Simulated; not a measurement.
# C2H9FInN: single points with varied inputs, part 2 of 2

Gaussian basis; the settings change from run to run. The steps go on from the part before.

## Step 6: PBEsol/def2-SVP

Set apart from the defaults: a grid of angular degree 11, D3(BJ) with three-body dispersion, high accuracy.

in.yaml reads:

```yaml
crystal:
  periodic: [false, false, false]
  atoms:
    - {symbol: C, position_ang: [-1.985674, 1.047682, 0.111237]}
    - {symbol: In, position_ang: [0.090393, 0.508736, 0.076402]}
    - {symbol: C, position_ang: [1.676998, 0.192632, 1.485155]}
    - {symbol: N, position_ang: [0.087339, -1.510948, -1.171795]}
    - {symbol: F, position_ang: [0.887439, 1.079084, -1.694222]}
    - {symbol: H, position_ang: [-2.127742, 2.009482, 0.606040]}
    - {symbol: H, position_ang: [-2.349901, 1.129786, -0.913793]}
    - {symbol: H, position_ang: [-2.578276, 0.301078, 0.643321]}
    - {symbol: H, position_ang: [1.833098, 1.081037, 2.098680]}
    - {symbol: H, position_ang: [2.599213, -0.018177, 0.941884]}
    - {symbol: H, position_ang: [1.453343, -0.644108, 2.149656]}
    - {symbol: H, position_ang: [-0.801393, -1.910128, -1.446990]}
    - {symbol: H, position_ang: [0.703220, -2.260748, -0.882971]}
    - {symbol: H, position_ang: [0.499047, -1.034708, -1.973903]}
basis:
  gaussian: {orbitals: def2-SVP, final_grid: {core_spheres: 5, valence_spheres: 4, degree: 11}}
hamiltonian: {xc: {name: PBEsol}, dispersion: d3bjatm}
accuracy: high
```

The run is started by

```
$ dft run in.yaml --threads 4 --pin off --events-out ev --progress --plain --max-ram 11315MiB
```

Standard output:

```text
Functional definition: PBEsol
  name "PBEsol"
  cite "Perdew et al., Phys. Rev. Lett. 100, 136406 (2008) doi:10.1103/PhysRevLett.100.136406"
  cite "Perdew, Burke & Ernzerhof, Phys. Rev. Lett. 77, 3865 (1996) doi:10.1103/PhysRevLett.77.3865"
  parent pbesol
  exchange = pbesol_x
  correlation = pbesol_c
3169 factors; integrals over basis functions are off by at most 2.1e-8 eV
mean field evaluation 1: about -11538.7035 eV, gradient 9.9e1 eV
mean field evaluation 2: about -11499.7029 eV, gradient 1.6e2 eV
mean field evaluation 4: about -11560.1971 eV, gradient 1.3e1 eV
mean field evaluation 8: about -11560.6152 eV, gradient 1.3e0 eV
mean field evaluation 16: about -11560.6188 eV, gradient 7.8e-5 eV
mean field -11560.61878130 eV, -424.8449041440 hartree, gradient 1.8e-8 eV, S^2 0.000000; 0 other end points of the search recorded, 0 dependent functions left out
reference -11560.61878733 eV, -424.8449043655 hartree; 29, 29 occupied and 98, 98 virtual orbitals, 3169 factors
Total energy: -11560.72911583 eV, -424.8489588631 hartree
```

Run time: 2.3 s. Hardware: 4 threads of Arm Neoverse V2, shared host.

## Step 7: B97/def2-mTZVP

Set apart from the defaults: charge +1, multiplicity 2.

Changes to in.yaml since step 6:

```diff
@@ -18,4 +18,5 @@
 basis:
-  gaussian: {orbitals: def2-SVP, final_grid: {core_spheres: 5, valence_spheres: 4, degree: 11}}
-hamiltonian: {xc: {name: PBEsol}, dispersion: d3bjatm}
-accuracy: high
+  gaussian: {orbitals: def2-mTZVP}
+total_charge: 1
+magnetization: {spin_polarized: true, initial_magnetization: 1}
+hamiltonian: {xc: {name: B97}}
```

Launched as before.

Standard output (excerpt; [...] marks lines left out):

```text
Functional definition: B97
  name "B97"
  cite "Becke, J. Chem. Phys. 107, 8554 (1997) doi:10.1063/1.475007"
[...]
      + integral(e_c_pw_opposite_spin*poly(b97_u_opposite, cos0, cos1, cos2))
1456 factors; their error is unknown
[...]
mean field -11595.10925816 eV, -426.1124057902 hartree, gradient 6.9e-6 eV, S^2 0.762757; 2 other end points of the search recorded, 0 dependent functions left out
reference -11595.10929285 eV, -426.1124070649 hartree; 29, 28 occupied and 110, 111 virtual orbitals, 1456 factors
Total energy: -11595.10929285 eV, -426.1124070649 hartree
```

Run time: 9 s. Hardware: 4 threads of Arm Neoverse V2, shared host; peak memory 0.67 GiB.

⟨S²⟩ 0.763.

## Step 8: BLYP/x2c-TZVPPall

Set apart from the defaults: charge -1, multiplicity 2, restricted open-shell orbitals.

Changes to in.yaml since step 7:

```diff
@@ -18,5 +18,5 @@
 basis:
-  gaussian: {orbitals: def2-mTZVP}
-total_charge: 1
-magnetization: {spin_polarized: true, initial_magnetization: 1}
-hamiltonian: {xc: {name: B97}}
+  gaussian: {orbitals: x2c-TZVPPall}
+total_charge: -1
+magnetization: {spin_polarized: false, initial_magnetization: 1}
+hamiltonian: {xc: {name: BLYP}}
```

Same command.

Standard output (excerpt; [...] marks lines left out):

```text
Functional definition: BLYP
  name "BLYP"
  cite "Becke, Phys. Rev. A 38, 3098 (1988) doi:10.1103/PhysRevA.38.3098"
  cite "Lee, Yang & Parr, Phys. Rev. B 37, 785 (1988) doi:10.1103/PhysRevB.37.785"
[...]
1755 factors; their error is unknown
[...]
mean field -166469.83044143 eV, -6117.6534314188 hartree, gradient 1.3e-5 eV, S^2 0.750000; 6 other end points of the search recorded, 0 dependent functions left out
reference -166469.83091621 eV, -6117.6534488666 hartree; 44, 43 occupied and 266, 267 virtual orbitals, 1755 factors
Total energy: -166469.83091621 eV, -6117.6534488666 hartree
Relativity: scalar
```

It took 15 s on 4 threads of Arm Neoverse V2, shared host; peak memory 0.69 GiB.

## Step 9: SVWN5/def2-TZVPP

This run has charge +1, multiplicity 2, coordinates scaled by 1.12.

in.yaml reads:

```yaml
crystal:
  periodic: [false, false, false]
  atoms:
    - {symbol: C, position_ang: [-2.223955, 1.173404, 0.124585]}
    - {symbol: In, position_ang: [0.101240, 0.569784, 0.085570]}
    - {symbol: C, position_ang: [1.878237, 0.215747, 1.663373]}
    - {symbol: N, position_ang: [0.097819, -1.692262, -1.312411]}
    - {symbol: F, position_ang: [0.993932, 1.208574, -1.897529]}
    - {symbol: H, position_ang: [-2.383072, 2.250620, 0.678765]}
    - {symbol: H, position_ang: [-2.631889, 1.265360, -1.023449]}
    - {symbol: H, position_ang: [-2.887669, 0.337207, 0.720519]}
    - {symbol: H, position_ang: [2.053070, 1.210761, 2.350521]}
    - {symbol: H, position_ang: [2.911118, -0.020359, 1.054910]}
    - {symbol: H, position_ang: [1.627744, -0.721401, 2.407615]}
    - {symbol: H, position_ang: [-0.897560, -2.139343, -1.620628]}
    - {symbol: H, position_ang: [0.787607, -2.532038, -0.988927]}
    - {symbol: H, position_ang: [0.558932, -1.158873, -2.210772]}
basis:
  gaussian: {orbitals: def2-TZVPP}
total_charge: 1
magnetization: {spin_polarized: true, initial_magnetization: 1}
hamiltonian: {xc: {name: SVWN5}}
output: {forces: true}
```

The command is unchanged.

Standard output (excerpt; [...] marks lines left out):

```text
Functional definition: SVWN5
  name "SVWN5"
  cite "Dirac, Proc. Camb. Phil. Soc. 26, 376 (1930) doi:10.1017/S0305004100016108"
  cite "Slater, Phys. Rev. 81, 385 (1951) doi:10.1103/PhysRev.81.385"
  cite "Vosko, Wilk & Nusair, Can. J. Phys. 58, 1200 (1980) doi:10.1139/p80-159"
[...]
1590 factors; their error is unknown
[...]
mean field -11534.95703547 eV, -423.9018523788 hartree, gradient 1.2e-5 eV, S^2 0.755793; 8 other end points of the search recorded, 0 dependent functions left out
[...]
reference -11534.95709154 eV, -423.9018544393 hartree; 29, 28 occupied and 271, 272 virtual orbitals, 1590 factors
Total energy: -11534.95709154 eV, -423.9018544393 hartree
Atom 0 at    -2.223955     1.173404     0.124585 Å, force    -2.736501     0.843306     0.180018 eV/Å
Atom 1 at     0.101240     0.569784     0.085570 Å, force     0.680023    -0.480083    -2.112348 eV/Å
[...]
Atom 4 at     0.993932     1.208574    -1.897529 Å, force    -1.048415    -0.828469     2.280431 eV/Å
Atom 5 at    -2.383072     2.250620     0.678765 Å, force     0.839870    -2.447904    -1.194740 eV/Å
Atom 6 at    -2.631889     1.265360    -1.023449 Å, force     1.466358    -0.345748     2.417941 eV/Å
Atom 7 at    -2.887669     0.337207     0.720519 Å, force     1.969953     1.650650    -1.275813 eV/Å
Atom 8 at     2.053070     1.210761     2.350521 Å, force    -0.760170    -2.065206    -1.811689 eV/Å
Atom 9 at     2.911118    -0.020359     1.054910 Å, force    -2.643420     0.596475     0.878302 eV/Å
Atom 10 at     1.627744    -0.721401     2.407615 Å, force     0.111863     2.093968    -1.958333 eV/Å
Atom 11 at    -0.897560    -2.139343    -1.620628 Å, force     2.941057     1.218811     0.801352 eV/Å
Atom 12 at     0.787607    -2.532038    -0.988927 Å, force    -2.009494     2.372386    -1.054399 eV/Å
Atom 13 at     0.558932    -1.158873    -2.210772 Å, force    -1.277116    -1.643753     2.384445 eV/Å
Dipole moment:    -0.420233    -0.775449     0.638325 e Å
```

Run time: 9.5 s. Hardware: 4 threads of Arm Neoverse V2, shared host.

Largest force 3.283 eV/Å, ⟨S²⟩ 0.756.

## Step 10: wB97M-V/def2-TZVPP

Set apart from the defaults: charge +1, multiplicity 2.

in.yaml reads:

```yaml
crystal:
  periodic: [false, false, false]
  atoms:
    - {symbol: C, position_ang: [-1.985674, 1.047682, 0.111237]}
    - {symbol: In, position_ang: [0.090393, 0.508736, 0.076402]}
    - {symbol: C, position_ang: [1.676998, 0.192632, 1.485155]}
    - {symbol: N, position_ang: [0.087339, -1.510948, -1.171795]}
    - {symbol: F, position_ang: [0.887439, 1.079084, -1.694222]}
    - {symbol: H, position_ang: [-2.127742, 2.009482, 0.606040]}
    - {symbol: H, position_ang: [-2.349901, 1.129786, -0.913793]}
    - {symbol: H, position_ang: [-2.578276, 0.301078, 0.643321]}
    - {symbol: H, position_ang: [1.833098, 1.081037, 2.098680]}
    - {symbol: H, position_ang: [2.599213, -0.018177, 0.941884]}
    - {symbol: H, position_ang: [1.453343, -0.644108, 2.149656]}
    - {symbol: H, position_ang: [-0.801393, -1.910128, -1.446990]}
    - {symbol: H, position_ang: [0.703220, -2.260748, -0.882971]}
    - {symbol: H, position_ang: [0.499047, -1.034708, -1.973903]}
basis:
  gaussian: {orbitals: def2-TZVPP}
total_charge: 1
magnetization: {spin_polarized: true, initial_magnetization: 1}
hamiltonian: {xc: {name: wB97M-V}}
```

Launched as before.

Standard output (excerpt; [...] marks lines left out):

```text
Functional definition: wB97M-V
  name "wB97M-V"
  cite "Mardirossian & Head-Gordon, J. Chem. Phys. 144, 214110 (2016) doi:10.1063/1.4952647"
  cite "Becke, J. Chem. Phys. 107, 8554 (1997) doi:10.1063/1.475007"
  cite "Vydrov & Van Voorhis, J. Chem. Phys. 133, 244103 (2010) doi:10.1063/1.3521275"
  # Of w^i u^j: cxij and so on, Table III.
[...]
  gx(w, u) = 1 - cx + cx01*u + cx10*w
  gss(w, u) = css00 + css04*u^4 + css10*w + css20*w^2 + css43*w^4*u^3
  gos(w, u) = cos00 + cos10*w + (cos20 + cos21*u)*w^2 + (cos60 + cos61*u)*w^6
[...]
      + integral(e_c_pw_mod_opposite_spin*gos(b97_w_opposite, b97_u_opposite)) + vv10(b, c)
1626 factors; their error is unknown
411 factors; integrals over basis functions are off by at most 8.1e-6 eV
[...]
mean field -11592.70999485 eV, -426.0242344896 hartree, gradient 4.8e-5 eV, S^2 0.773936; 2 other end points of the search recorded, 0 dependent functions left out
reference -11592.71006635 eV, -426.0242371171 hartree; 29, 28 occupied and 271, 272 virtual orbitals, 1626 factors
Total energy: -11592.71006635 eV, -426.0242371171 hartree
```

Run time: 40 s. Hardware: 4 threads of Arm Neoverse V2, shared host; peak memory 1.7 GiB.

⟨S²⟩ 0.774.

## Step 11: All runs side by side

```
               level  charge  multiplicity  geometry  functions  energy (eV)   time
      RPA/def2-TZVPP       1             2    shaken        300   -11564.748   15 s
  revPBE/def2-mTZVPP       0             1   relaxed        167   -11605.644  1.9 s
     SVWN5/def2-TZVP       0             1   relaxed        228   -11550.379   13 s
LC-wPBE/ANO-RCC-VTZP       0             1    shaken        314  -166449.077   18 s
     PBEsol/def2-SVP       0             1   relaxed        127   -11560.729  2.3 s
      B97/def2-mTZVP       1             2   relaxed        139   -11595.109    9 s
   BLYP/x2c-TZVPPall      -1             2   relaxed        310  -166469.831   15 s
    SVWN5/def2-TZVPP       1             2    scaled        300   -11534.957  9.5 s
  wB97M-V/def2-TZVPP       1             2   relaxed        300   -11592.710   40 s
```

## Step 12: Summary of results

This closing draws on all 2 parts.

| quantity | value |
| --- | --- |
| runs | 9 |
| quickest | revPBE/def2-mTZVPP, 1.9 s |
| slowest | wB97M-V/def2-TZVPP, 40 s |
| spread of total energies, same state and geometry | 55.3 eV |
| dipole, same state and geometry | 4.43 to 4.52 D |

Run time spans a factor of 21, from revPBE/def2-mTZVPP to wB97M-V/def2-TZVPP. The jobs differ in tasks and options as well as level. The totals spread over 55 eV; they can't be compared across methods or bases. Some of these runs are scalar-relativistic and others not, which shifts the totals of all-electron atoms past neon by several eV an atom and more; core potentials, where a basis has them, take the core out of the total altogether. At the PBE0-D4/def2-TZVP geometry and in the same state, the sound runs without point charges leave forces up to 0.84 eV/Å (revPBE/def2-mTZVPP), against 3.2 eV/Å where the atoms were moved.
